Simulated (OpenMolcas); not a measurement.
# Er³⁺: CASSCF and CASPT2 terms and fine-structure levels

Which level of Er³⁺ lies lowest, and where do the others fall? The reference wave functions come first, then spin-orbit coupling, then second-order correlation under several settings.

Program: OpenMolcas 26.06. Level of theory: state-averaged CASSCF and CASPT2, spin-orbit coupling by RASSI with atomic mean-field integrals. These are calculated values, not measurements, unless marked.

### 1 The atom as given

| Property | Result |
| --- | --- |
| Species | Er³⁺ (erbium, Z = 68, 65 electrons) |
| Basis | ANO-RCC-VDZP [7s6p4d2f1g], 68 functions |
| Scalar Hamiltonian | DKH2, point nucleus |
| Inactive shells | 1s 2s 2p 3s 3p 3d 4s 4p 4d 5s 5p |
| Active space | 11 electrons in 7 orbitals (4f) |
| Some configurations of this space | 4f¹¹ |
| Orbitals | optimised for each spin and parity, averaged over all roots |

Outer shells as boxes (Hund's rule):

4f11
```
4f [↑↓][↑↓][↑↓][↑↓][↑ ][↑ ][↑ ]
```

The work runs as a chain of OpenMolcas steps in one folder; each step below is one input file. Labels, J, g values, rates, χT and fits are worked out afterwards by a script from the matrices that RASSI stores.

### 2 Basis and integrals

a.inp

```
&GATEWAY
Coord
1

Er 0.0 0.0 0.0
Basis=ANO-RCC-VDZP
Group=XYZ
NoMove
AngMom=0.0 0.0 0.0
AMFI
&SEWARD
```

Command:

```
$ OMP_NUM_THREADS=1 MOLCAS_MEM=2252 MOLCAS_PROJECT=a pymolcas a.inp > a.log
```

The log of the run:

```text
Basis set label: ER.ANO-RCC...7S6P4D2F1G.

      Electronic valence basis set:
      ------------------
      Associated Effective Charge  68.000000 au
      Associated Actual Charge     68.000000 au
      Nuclear Model: Point charge

      Shell  nPrim  nBasis  Cartesian Spherical Contaminant
         s      25       7        X
         p      22       6        X
         d      15       4                 X
         f      11       2                 X
         g       4       1                 X
                  Relativistic Douglas-Kroll-Hess integrals:
                    - DKH order of Hamiltonian: 2
                    - DKH order of Properties : 0
                  Atomic mean-field integrals
```

### 3 CASSCF: quartets of odd parity, 35 roots

a.inp

```
&RASSCF
FileOrb=start.orb
Symmetry=2
Spin=4
nActEl=11 0 0
Inactive=15 12
Ras2=0 7
CIRoot=35 35 1
SDav=35
CIMx=300
Iter=120 100
PrWF=0.3
OrbListing=Nothing
MaxOrb=0
Atom
>>> COPY $Project.JobIph JOB001
```

start.orb holds the contracted functions of the basis, ordered by shell, or the orbitals of the step before.

The log of the run, cut to the lines that bear on the results:

```text
[...]
      Number of active orbitals                  7
[...]
      Spin quantum number                      1.5
[...]
      Active orbitals                            0   7
[...]
      Number of CSFs                            35
      Number of root(s) required                35
[...]
      Convergence after 10 iterations
[...]
      Natural orbitals and occupation numbers for root  1
      sym 2:   1.703934   1.592392   1.456142   1.661853   1.302527   1.939205   1.343947
      Natural orbitals and occupation numbers for root  2
      sym 2:   1.678452   1.239567   1.450603   1.773326   1.328782   1.957391   1.571880
      Natural orbitals and occupation numbers for root  3
      sym 2:   1.945733   1.877091   1.665910   1.152112   1.266523   1.361665   1.730968
::    RASSCF root number  1 Total energy: -13072.94656061
::    RASSCF root number  2 Total energy: -13072.94656061
::    RASSCF root number  3 Total energy: -13072.94656061
[...]
::    RASSCF root number 27 Total energy: -13072.81658463
::    RASSCF root number 28 Total energy: -13072.81658463
::    RASSCF root number 29 Total energy: -13072.81658463
::    RASSCF root number 30 Total energy: -13072.81658463
```

### 4 Reference wave functions, doublets of odd parity, 112 roots

a.inp

```
&RASSCF
FileOrb=start.orb
Symmetry=2
Spin=2
nActEl=11 0 0
Inactive=15 12
Ras2=0 7
CIRoot=112 112 1
SDav=112
CIMx=300
Iter=120 100
PrWF=0.3
OrbListing=Nothing
MaxOrb=0
Atom
>>> COPY $Project.JobIph JOB002
```

Command:

```
$ OMP_NUM_THREADS=1 MOLCAS_MEM=2252 MOLCAS_PROJECT=a pymolcas a.inp > a.log
```

The log of the run, cut to the lines that bear on the results:

```text
[...]
      Number of active orbitals                  7
[...]
      Spin quantum number                      0.5
[...]
      Active orbitals                            0   7
[...]
      Number of CSFs                           112
      Number of root(s) required               112
[...]
      Convergence after  8 iterations
[...]
      Natural orbitals and occupation numbers for root  1
      sym 2:   1.555564   1.603386   1.528378   1.572047   1.560884   1.582217   1.597523
      Natural orbitals and occupation numbers for root  2
      sym 2:   1.547348   1.554935   1.605075   1.590278   1.536467   1.572747   1.593150
      Natural orbitals and occupation numbers for root  3
      sym 2:   1.537540   1.603849   1.537238   1.583913   1.573911   1.593827   1.569722
::    RASSCF root number  1 Total energy: -13072.86517810
::    RASSCF root number  2 Total energy: -13072.86517810
::    RASSCF root number  3 Total energy: -13072.86517810
[...]
::    RASSCF root number 27 Total energy: -13072.82384933
::    RASSCF root number 28 Total energy: -13072.82384933
::    RASSCF root number 29 Total energy: -13072.82384933
::    RASSCF root number 30 Total energy: -13072.82384933
```

### 5 State interaction with spin-orbit coupling

a.inp

```
&RASSI
NrOfJobIphs=2 35 96
1 2 3 4 5 6 7 8 9 10 11 12 13 14 15 16 17 18 19 20 21 22 23 24 25 26 27
28 29 30 31 32 33 34 35
1 2 3 4 5 6 7 8 9 10 11 12 13 14 15 16 17 18 19 20 21 22 23 24 25 26 27
28 29 30 31 32 33 34 35 36 37 38 39 40 41 42 43 44 45 46 47 48 49 50 51
52 53 54 55 56 57 58 59 60 61 62 63 64 65 66 67 68 69 70 71 72 73 74 75
76 77 78 79 80 81 82 83 84 85 86 87 88 89 90 91 92 93 94 95 96
IphNames
JOB001
JOB002
EJob
SpinOrbit
DIPRint=1.0
SOCoupling=1000.0
Subsets=2
MEES
Property=10
'ANGMOM' 1 'ANGMOM' 2 'ANGMOM' 3 'MLTPL  1' 1 'MLTPL  1' 2 'MLTPL  1' 3
'AMFI' 1 'AMFI' 2 'AMFI' 3 'MLTPL  2' 6
SOProperty=3
'ANGMOM' 1 'ANGMOM' 2 'ANGMOM' 3
```

Command:

```
$ OMP_NUM_THREADS=1 MOLCAS_MEM=2252 MOLCAS_PROJECT=a pymolcas a.inp > a.log
```

The log of the run:

```text
SPIN-FREE ENERGIES:
  (Shifted by EMIN (a.u.) =     -13072.9465606116)

 SF State       Relative EMIN(au)   Rel lowest level(eV)    D:o, cm**(-1)      L_eff

     1             0.0000000000        0.0000000000              0.0000         6.0
     2             0.0000000000        0.0000000000              0.0000         6.0
     3             0.0000000000        0.0000000000              0.0000         6.0
     4             0.0000000000        0.0000000000              0.0000         6.0
     5             0.0000000000        0.0000000000              0.0000         6.0
     6             0.0000000000        0.0000000000              0.0000         6.0
     7             0.0000000000        0.0000000000              0.0000         6.0
     8             0.0000000000        0.0000000000              0.0000         6.0
     9             0.0000000000        0.0000000000              0.0000         6.0
    10             0.0000000000        0.0000000000              0.0000         6.0
    11             0.0000000000        0.0000000000              0.0000         6.0
    12             0.0000000000        0.0000000000              0.0000         6.0
    13             0.0000000000        0.0000000000              0.0000         6.0
    36             0.0813825141        2.2145310250          17861.3973         5.0
    37             0.0813825141        2.2145310250          17861.3973         5.0
    38             0.0813825141        2.2145310250          17861.3973         5.0
    39             0.0813825141        2.2145310250          17861.3973         5.0
    40             0.0813825141        2.2145310250          17861.3973         5.0
    41             0.0813825141        2.2145310250          17861.3973         5.0
    42             0.0813825141        2.2145310250          17861.3973         5.0
    43             0.0813825141        2.2145310250          17861.3973         5.0
    44             0.0813825141        2.2145310250          17861.3973         5.0
    45             0.0813825141        2.2145310250          17861.3973         5.0
    46             0.0813825141        2.2145310250          17861.3973         5.0
    14             0.0827119890        2.2507078785          18153.1833         3.0
    15             0.0827119890        2.2507078785          18153.1833         2.9
    16             0.0827119890        2.2507078785          18153.1833         3.0
    17             0.0827119890        2.2507078785          18153.1833         1.2
    18             0.0827119890        2.2507078785          18153.1833         3.0
    19             0.0827119890        2.2507078785          18153.1833         2.8
    20             0.0827119890        2.2507078785          18153.1833         2.9
    21             0.0827119890        2.2507078785          18153.1833         3.0
    47             0.1083018389        2.9470431683          23769.5062         4.0
    48             0.1083018389        2.9470431683          23769.5062         4.0
    49             0.1083018389        2.9470431683          23769.5062         4.0
    50             0.1083018389        2.9470431683          23769.5062         4.0
    51             0.1083018389        2.9470431683          23769.5062         4.0
    52             0.1083018389        2.9470431683          23769.5062         4.0
    53             0.1083018389        2.9470431683          23769.5062         4.0
    54             0.1083018389        2.9470431683          23769.5062         4.0
Eigenvalues of complex Hamiltonian:
   -----------------------------------
  (Shifted by EMIN (a.u.) =     -13072.9465606116)

 SO State       Relative EMIN(au)   Rel lowest level(eV)    D:o, cm**(-1)     J-value

     1            -0.0370555355        0.0000000000              0.0000         6.9
     2            -0.0370555355        0.0000000000              0.0000         7.0
     3            -0.0370555355        0.0000000000              0.0000         6.9
     4            -0.0370555355        0.0000000000              0.0000         6.1
     5            -0.0370555355        0.0000000000              0.0000         6.9
     6            -0.0370555355        0.0000000000              0.0000         3.7
     7            -0.0370555355        0.0000000000              0.0000         6.8
     8            -0.0370555355        0.0000000000              0.0000         6.7
     9            -0.0370555355        0.0000000000              0.0000         6.5
    10            -0.0370555355        0.0000000000              0.0000         2.8
    11            -0.0370555355        0.0000000000              0.0000         6.0
    12            -0.0370555355        0.0000000000              0.0000         3.7
    13            -0.0370555355        0.0000000000              0.0000         5.5
    14            -0.0370555355        0.0000000000              0.0000         5.6
    15            -0.0370555355        0.0000000000              0.0000         6.8
    16            -0.0370555355        0.0000000000              0.0000         6.6
    17            -0.0067460666        0.8247626638           6652.1595         5.1
    18            -0.0067460666        0.8247626638           6652.1595         5.1
    19            -0.0067460666        0.8247626638           6652.1595         5.0
    20            -0.0067460666        0.8247626638           6652.1595         4.9
    21            -0.0067460666        0.8247626638           6652.1595         6.0
    22            -0.0067460666        0.8247626638           6652.1595         5.0
    23            -0.0067460666        0.8247626638           6652.1595         5.4
    24            -0.0067460666        0.8247626638           6652.1595         4.8
    25            -0.0067460666        0.8247626638           6652.1595         5.3
    26            -0.0067460666        0.8247626638           6652.1595         5.2
    27            -0.0067460666        0.8247626638           6652.1595         4.7
    28            -0.0067460666        0.8247626638           6652.1595         5.8
    29            -0.0067460666        0.8247626638           6652.1595         5.2
    30            -0.0067460666        0.8247626638           6652.1595         5.4
    31             0.0116688657        1.3258584988          10693.7700         5.0
    32             0.0116688657        1.3258584988          10693.7700         3.5
    33             0.0116688657        1.3258584988          10693.7700         4.4
    34             0.0116688657        1.3258584988          10693.7700         3.3
    35             0.0116688657        1.3258584988          10693.7700         5.0
    36             0.0116688657        1.3258584988          10693.7700         4.8
    37             0.0116688657        1.3258584988          10693.7700         3.4
    38             0.0116688657        1.3258584988          10693.7700         3.6
    39             0.0116688657        1.3258584988          10693.7700         5.1
    40             0.0116688657        1.3258584988          10693.7700         4.5
    41             0.0116688657        1.3258584988          10693.7700         5.0
Weights of the five most important spin-orbit-free states for each spin-orbit state.

 SO State  Total energy (au)           Spin-free states, spin, and weights
 -------------------------------------------------------------------------------------------------------
    1        -0.037056      11 1.5  0.2847   13 1.5  0.2504    6 1.5  0.0752   12 1.5  0.0650    8 1.5  0.0638
    2        -0.037056      11 1.5  0.2667   13 1.5  0.2546    6 1.5  0.0906   12 1.5  0.0725    8 1.5  0.0719
    3        -0.037056       2 1.5  0.2054    1 1.5  0.1869    8 1.5  0.1148    9 1.5  0.0925   12 1.5  0.0694
    4        -0.037056      10 1.5  0.2145    7 1.5  0.1181   12 1.5  0.1173    9 1.5  0.1034    6 1.5  0.0870
    5        -0.037056       8 1.5  0.2284    3 1.5  0.1777    5 1.5  0.0867   13 1.5  0.0808    6 1.5  0.0730
    6        -0.037056       7 1.5  0.3268    9 1.5  0.2114   10 1.5  0.1810   12 1.5  0.1595    4 1.5  0.0414
    7        -0.037056       5 1.5  0.3379    3 1.5  0.2788    2 1.5  0.0860    8 1.5  0.0715    1 1.5  0.0646
    8        -0.037056       5 1.5  0.3225    3 1.5  0.3026    2 1.5  0.0877    1 1.5  0.0839    8 1.5  0.0426
    9        -0.037056       3 1.5  0.1477    8 1.5  0.1215   11 1.5  0.1038   10 1.5  0.0922    7 1.5  0.0911
   10        -0.037056       4 1.5  0.2161    7 1.5  0.1976    9 1.5  0.1557    6 1.5  0.1195   13 1.5  0.0907
   11        -0.037056       8 1.5  0.1505   12 1.5  0.1368    6 1.5  0.1349   10 1.5  0.0967    5 1.5  0.0805
   12        -0.037056       4 1.5  0.3262    6 1.5  0.2553   13 1.5  0.1115   11 1.5  0.0852   10 1.5  0.0682
```

These steps took 43 s in all on 1 thread of Arm Neoverse V1, shared host.

Spin-free terms, from the roots grouped by L:

```
configuration    term  E (cm⁻¹)
         4f¹¹     ⁴I°       0.0
         4f¹¹  ²H°(1)     17861
         4f¹¹     ⁴F°     18153
         4f¹¹     ⁴S°     18153
         4f¹¹     ²G°     23770
         4f¹¹     ²K°     26932
         4f¹¹     ⁴G°     28526
         4f¹¹  ²D°(1)     32910
         4f¹¹     ²P°     33009
         4f¹¹     ²I°     43738
         4f¹¹     ²L°     44638
         4f¹¹     ⁴D°     46680
         4f¹¹  ²H°(2)     49965
         4f¹¹  ²D°(2)     51257
         4f¹¹     ²F°     60505
```

Levels with spin-orbit coupling, from the RASSI matrices grouped by J:

| Configuration | Term | J | E (cm⁻¹) | g | Leading % | Second |
| --- | --- | --- | --- | --- | --- | --- |
| 4f¹¹ | ⁴I° | 15/2 | 0.0 | 1.197 | 98 | 2 ²K° |
| 4f¹¹ | ⁴I° | 13/2 | 6652 | 1.107 | 99 |  |
| 4f¹¹ | ⁴I° | 11/2 | 10694 | 0.981 | 88 | 11 ²H°(1) |
| 4f¹¹ | ⁴I° | 9/2 | 13482 | 0.793 | 74 | 19 ²H°(1) |
| 4f¹¹ | ⁴F° | 9/2 | 18949 | 1.209 | 63 | 25 ²G° |
| 4f¹¹ | ²H°(1) | 11/2 | 22601 | 1.102 | 73 | 14 ⁴G° |
| 4f¹¹ | ⁴S° | 3/2 | 23492 | 1.750 | 73 | 16 ²P° |
| 4f¹¹ | ⁴F° | 7/2 | 25170 | 1.205 | 90 | 9 ²G° |
| 4f¹¹ | ⁴F° | 5/2 | 27240 | 1.047 | 88 | 11 ²D°(1) |
| 4f¹¹ | ⁴F° | 3/2 | 27525 | 0.694 | 67 | 20 ²D°(1) |
| 4f¹¹ | ²H°(1) | 9/2 | 27846 | 1.060 | 35 | 29 ⁴F° |
| 4f¹¹ | ²K° | 15/2 | 32056 | 1.065 | 94 | 4 ²L° |
| 4f¹¹ | ⁴G° | 11/2 | 32723 | 1.241 | 83 | 15 ²H°(1) |
| 4f¹¹ | ²G° | 7/2 | 33244 | 0.940 | 72 | 18 ⁴G° |
| 4f¹¹ | ⁴G° | 9/2 | 33960 | 1.114 | 67 | 17 ²H°(1) |
| 4f¹¹ | ²K° | 13/2 | 37660 | 0.942 | 94 | 5 ²I° |
| 4f¹¹ | ²P° | 3/2 | 37782 | 1.041 | 38 | 26 ²D°(1) |
| 4f¹¹ | ²P° | 1/2 | 40313 | 0.637 | 96 | 4 ⁴D° |
| 4f¹¹ | ⁴G° | 7/2 | 40771 | 0.971 | 79 | 19 ²G° |
| 4f¹¹ | ²G° | 9/2 | 40913 | 1.074 | 35 | 31 ⁴G° |
| 4f¹¹ | ⁴G° | 5/2 | 41315 | 0.665 | 82 | 12 ²D°(1) |
| 4f¹¹ | ²D°(1) | 5/2 | 42056 | 1.106 | 72 | 12 ⁴G° |
| 4f¹¹ | ²D°(1) | 3/2 | 49478 | 1.050 | 44 | 43 ²P° |
| 4f¹¹ | ⁴D° | 5/2 | 49638 | 1.281 | 52 | 41 ²D°(2) |
| 4f¹¹ | ²I° | 11/2 | 49951 | 0.969 | 74 | 25 ²H°(2) |
| 4f¹¹ | ²L° | 17/2 | 50319 | 1.059 | 100 |  |
| 4f¹¹ | ⁴D° | 7/2 | 51731 | 1.417 | 96 | 4 ²F° |
| 4f¹¹ | ²I° | 13/2 | 51979 | 1.070 | 95 | 5 ²K° |
| 4f¹¹ | ⁴D° | 3/2 | 54592 | 1.099 | 73 | 24 ²D°(2) |
| 4f¹¹ | ²L° | 15/2 | 56536 | 0.946 | 96 | 4 ²K° |
| 4f¹¹ | ²H°(2) | 9/2 | 59122 | 0.911 | 99 |  |
| 4f¹¹ | ⁴D° | 1/2 | 59329 | 0.027 | 96 | 4 ²P° |
| 4f¹¹ | ⁴D° | 5/2 | 61072 | 1.226 | 43 | 43 ²D°(2) |
| 4f¹¹ | ²H°(2) | 11/2 | 61105 | 1.050 | 73 | 26 ²I° |

The table of levels holds 34 of 37 computed; the rest, higher up, is left out.

Transitions at CASSCF energies (vacuum wavelengths; branching counts decays inside the model space alone):

```
           upper             lower  type  λ (nm)   A (s-1)  branching %
 4f¹¹ ²H°_9/2(2)  4f¹¹ ²H°_11/2(1)    M1   273.8  5.84e+00         27.7
   4f¹¹ ²K°_15/2     4f¹¹ ⁴I°_15/2    M1     312  2.36e+01         80.7
   4f¹¹ ²K°_13/2     4f¹¹ ⁴I°_13/2    M1   322.5  7.03e+00         45.6
    4f¹¹ ²G°_9/2     4f¹¹ ⁴I°_11/2    M1   330.9  6.08e+00         16.6
4f¹¹ ²H°_11/2(2)     4f¹¹ ⁴G°_11/2    M1   352.3  8.58e+00         31.7
   4f¹¹ ²K°_13/2     4f¹¹ ⁴I°_11/2    M1   370.8  5.11e+00         33.1
   4f¹¹ ⁴G°_11/2     4f¹¹ ⁴I°_13/2    M1   383.6  5.41e+00         45.2
   4f¹¹ ²K°_15/2     4f¹¹ ⁴I°_13/2    M1   393.6  5.64e+00         19.3
   4f¹¹ ²L°_15/2     4f¹¹ ²K°_15/2    M1   408.5  1.60e+01         69.6
   4f¹¹ ²I°_13/2     4f¹¹ ²K°_15/2    M1   501.9  6.23e+00         34.3
 4f¹¹ ²H°_9/2(1)     4f¹¹ ⁴I°_11/2    M1     583  1.20e+01         43.9
 4f¹¹ ²D°_5/2(1)      4f¹¹ ⁴F°_7/2    M1   592.2  2.95e+01         89.8
4f¹¹ ²H°_11/2(1)     4f¹¹ ⁴I°_13/2    M1     627  2.67e+01         88.3
    4f¹¹ ²G°_9/2   4f¹¹ ²H°_9/2(1)    M1   765.3  1.55e+01         42.5
 4f¹¹ ²D°_3/2(1)      4f¹¹ ²P°_3/2    M1     855  1.75e+01         45.0
    4f¹¹ ⁴G°_9/2  4f¹¹ ²H°_11/2(1)    M1   880.4  1.91e+01         80.7
4f¹¹ ²H°_11/2(2)     4f¹¹ ²I°_11/2    M1   896.5  7.68e+00         28.3
    4f¹¹ ⁴D°_5/2      4f¹¹ ⁴D°_7/2    M1    1071  1.25e+01         34.6
 4f¹¹ ²H°_9/2(1)      4f¹¹ ⁴F°_9/2    M1    1124  1.06e+01         39.0
    4f¹¹ ²G°_9/2     4f¹¹ ⁴G°_11/2    M1    1221  8.45e+00         23.1
    4f¹¹ ⁴G°_7/2      4f¹¹ ⁴G°_9/2    M1    1468  7.58e+00         51.2
   4f¹¹ ⁴I°_13/2     4f¹¹ ⁴I°_15/2    M1    1503  1.08e+01        100.0
```

No electric-quadrupole rates were computed, so the branching of forbidden lines counts M1 decays alone.

[end of part 1 of 2]
